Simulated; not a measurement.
**SnH₂+ (doublet): inputs that go wrong at scale of all distances = 1.506**

4 inputs are run for SnH₂+ (doublet) as typed; the log has to tell whether the result can be used and what must change.

The runs use an electronic-structure code, Gaussian basis; the settings change from run to run.

9 further runs of the same task are left out: 7 that didn't finish, 2 set aside as unsound or not needed.

## (1) The system

The geometry derives from a PBE0/def2-TZVP stationary point (not a proven minimum). All distances are scaled together. No spin-orbit coupling is included. Elements past krypton take def2 core potentials.

3 atoms, charge 1, spin multiplicity 2.

Atoms are counted from 1 here; the program's logs count them from 0.

No contacts short enough for the rule that draws bonds.

## (2) Input 1

Contents of in.yaml:

```yaml
crystal:
  periodic: [false, false, false]
  atoms:
    - {symbol: Sn, position_ang: [0.000000, 0.000000, 0.000000]}
    - {symbol: H, position_ang: [0.000000, 0.000000, -2.493032]}
    - {symbol: H, position_ang: [0.000000, 0.000000, 2.493032]}
basis:
  gaussian: {orbitals: def2-SVP}
total_charge: 1
magnetization: {spin_polarized: false, initial_magnetization: 1}
correlation: {active_space: {window: {electrons: 3, orbitals: 2}, fixed_orbitals: true, states: [{multiplicity: 2, weights: [0.5, 1, 1]}], root: 2}}
accuracy: high
```

The run is started by

```
$ dft run in.yaml --threads 1 --pin off --events-out ev --progress --plain --max-ram 2393MiB
```

What it wrote:

```text
Functional definition: HF
  name "HF"
  cite "Fock, Z. Phys. 61, 126 (1930) doi:10.1007/BF01340294"
  parent pbe
  exchange = exact_x
  correlation = 0
791 factors; integrals over basis functions are off by at most 2.9e-9 eV
mean field evaluation 1: about -5824.3890 eV, gradient 6.2e0 eV
mean field evaluation 2: about -5824.4061 eV, gradient 6.2e0 eV
mean field evaluation 4: about -5824.7742 eV, gradient 5.0e-1 eV
mean field evaluation 8: about -5824.7755 eV, gradient 1.1e-4 eV
mean field evaluation 16: about -5824.7755 eV, gradient 6.8e-6 eV
mean field evaluation 32: about -5825.2860 eV, gradient 7.7e-4 eV
mean field evaluation 64: about -5824.3632 eV, gradient 6.8e0 eV
mean field -5825.28595300 eV, -214.0753102520 hartree, gradient 1.9e-8 eV, S^2 0.750000; 4 other end points of the search recorded, 0 dependent functions left out
reference -5825.28595300 eV, -214.0753102520 hartree; 12, 11 occupied and 24, 25 virtual orbitals, 791 factors
Error: 3 states are sought, and the space of determinants holds 2 states of this symmetry and spin
```

It took 0.78 s on 1 thread of Arm Neoverse V1, shared host.

What is wrong: The run stopped with an error. It says: «3 states are sought, and the space of determinants holds 2 states of this symmetry and spin». Cure: ask for fewer states or enlarge the space.

## (3) Input 2

Contents of in.yaml:

```yaml
crystal:
  periodic: [false, false, false]
  atoms:
    - {symbol: Sn, position_ang: [0.000000, 0.000000, 0.000000]}
    - {symbol: H, position_ang: [0.000000, 0.000000, -2.493032]}
    - {symbol: H, position_ang: [0.000000, 0.000000, 2.493032]}
basis:
  gaussian: {orbitals: def2-SVP}
total_charge: 1
magnetization: {spin_polarized: true, initial_magnetization: 2}
hamiltonian: {xc: hf}
scf: {lower_state_search: full}
output: {orbitals: {seedname: orbitals}}
```

The command is unchanged.

What it wrote:

```text
Error: a molecule whose nuclei and cores have a total charge of 24 cannot have a net charge of 1 together with 2 unpaired electrons
```

Run time: 0.03 s. Hardware: 1 thread of Arm Neoverse V1, shared host.

What is wrong: The run was refused. The number of unpaired electrons doesn't fit the electron count. Fix: make charge and initial_magnetization agree.

## (4) Input 3

Contents of in.yaml:

```yaml
crystal:
  periodic: [false, false, false]
  atoms:
    - {symbol: Sn, position_ang: [0.300000, 0.000000, -2.493032]}
    - {symbol: H, position_ang: [0.000000, 0.000000, -2.493032]}
    - {symbol: H, position_ang: [0.000000, 0.000000, 2.493032]}
basis:
  gaussian: {orbitals: def2-SVP}
total_charge: 1
magnetization: {spin_polarized: false, initial_magnetization: 1}
hamiltonian: {xc: {name: PBE0}}
correlation: {method: ccsd_t, electrons: outside_noble_gas, diis_vectors: 4}
```

The command is unchanged.

What it wrote (excerpt; [...] marks lines left out):

```text
Functional definition: PBE0
  name "PBE0"
  cite "Adamo & Barone, J. Chem. Phys. 110, 6158 (1999) doi:10.1063/1.478522"
  cite "Perdew, Burke & Ernzerhof, Phys. Rev. Lett. 77, 3865 (1996) doi:10.1103/PhysRevLett.77.3865"
  parent pbe
[...]
445 factors; integrals over basis functions are off by at most 1.0e-4 eV
[...]
mean field -5395.62963069 eV, -198.2857316386 hartree, gradient 3.8e-6 eV, S^2 0.750000; 6 other end points of the search recorded, 0 dependent functions left out
[...]
unrestricted determinant -5370.87571107 eV, -197.3760418717 hartree, S^2 1.7008
9 core orbitals not correlated: weight in the atoms' cores, before any rotation towards them, 0.984 or more for the frozen orbitals, at most 0.005 for the correlated occupied ones
reference -5369.87691067 eV, -197.3393366340 hartree; 3, 2 occupied and 24, 25 virtual orbitals, 445 factors
second order -1.23481078 eV of doubles, -0.12073756 eV of singles
cycle   1  -1.66870464 eV  change   -3.2e-1 eV  update   6.3e-2
[...]
cycle  56  -1.90976228 eV  change   -9.4e-7 eV  update   6.2e-6
perturbative correction -0.02542353 eV, -0.0009342974 hartree
WARN: in the space of 8 natural orbitals, full CI finds another state of this spin 0.122 eV below this run's state, or below the method's energy where it doesn't find this run's state
Total energy: -5371.81209648 eV, -197.4104534007 hartree
```

It took 4.1 s on 1 thread of Arm Neoverse V1, shared host.

Diagnosis: The run converged, which proves nothing about the input. One atom lies on top of another. The shortest distance is 0.30 Å, against 2.49 Å in the geometry of step 1. Its energy belongs to another geometry. To mend it, restore its position.

## (5) Input 4

Contents of in.yaml:

```yaml
crystal:
  periodic: [false, false, false]
  atoms:
    - {symbol: Sn, position_ang: [0.000000, 0.000000, 0.000000]}
    - {symbol: H, position_ang: [0.000000, 0.000000, -2.493032]}
    - {symbol: H, position_ang: [0.000000, 0.000000, 2.493032]}
basis:
  gaussian: {orbitals: def2-TZVP}
total_charge: 1
magnetization: {spin_polarized: false, initial_magnetization: 5}
correlation: {method: ccsdt, electrons: outside_noble_gas}
scf: {lower_state_search: light}
```

The command is unchanged.

What it wrote (excerpt; [...] marks lines left out):

```text
Functional definition: HF
  name "HF"
  cite "Fock, Z. Phys. 61, 126 (1930) doi:10.1007/BF01340294"
  parent pbe
[...]
996 factors; integrals over basis functions are off by at most 1.9e-7 eV
[...]
mean field -5821.58223755 eV, -213.9392012197 hartree, gradient 7.6e-7 eV, S^2 8.750000; 1 other end points of the search recorded, 0 dependent functions left out
determinant -5821.58223755 eV, -213.9392012197 hartree, with singles and doubles -5821.97583007 eV, -213.9536654780 hartree
determinant -5819.46329439 eV, -213.8613314951 hartree, with singles and doubles -5819.81304076 eV, -213.8741844370 hartree
9 core orbitals not correlated: weight in the atoms' cores, before any rotation towards them, 1.000 or more for the frozen orbitals, at most 0.000 for the correlated occupied ones
reference -5821.58223755 eV, -213.9392012197 hartree; 5, 0 occupied and 48, 53 virtual orbitals, 996 factors
second order -0.28985093 eV of doubles, -0.00000245 eV of singles
cycle   1  -0.37115404 eV  change   -8.1e-2 eV  update   2.8e-2
[...]
cycle   9  -0.41956727 eV  change   -5.7e-8 eV  update   1.9e-7
Total energy: -5822.00180482 eV, -213.9546200325 hartree
```

Wall time 7 s (1 thread of Arm Neoverse V1, shared host); peak memory 0.3 GiB.

**Diagnosis.** The run converged, which proves nothing about the input. Far too many unpaired electrons are asked for. Its energy belongs to the state of multiplicity 6, not to the doublet that was meant. Fix: set initial_magnetization to that of the wanted state.

## (6) How the runs ended

| input | level | ended | cause | time |
| --- | --- | --- | --- | --- |
| 1 | CASCI(3,2)/def2-SVP | stopped by an error | 3 states are sought, and the space of determinants holds 2 states of this symmetry and spin | 0.78 s |
| 2 | HF/def2-SVP | refused | the number of unpaired electrons doesn't fit the electron count | 0.03 s |
| 3 | CCSD(T)/def2-SVP | converged | one atom lies on top of another | 4.1 s |
| 4 | CCSDT on ROHF/def2-TZVP | converged | far too many unpaired electrons are asked for | 7 s |

1 stopped by an error, 1 refused, 2 converged. The input that converges on a wrong geometry or spin is the dangerous one: no error points at it, so geometry and ⟨S²⟩ have to be checked.
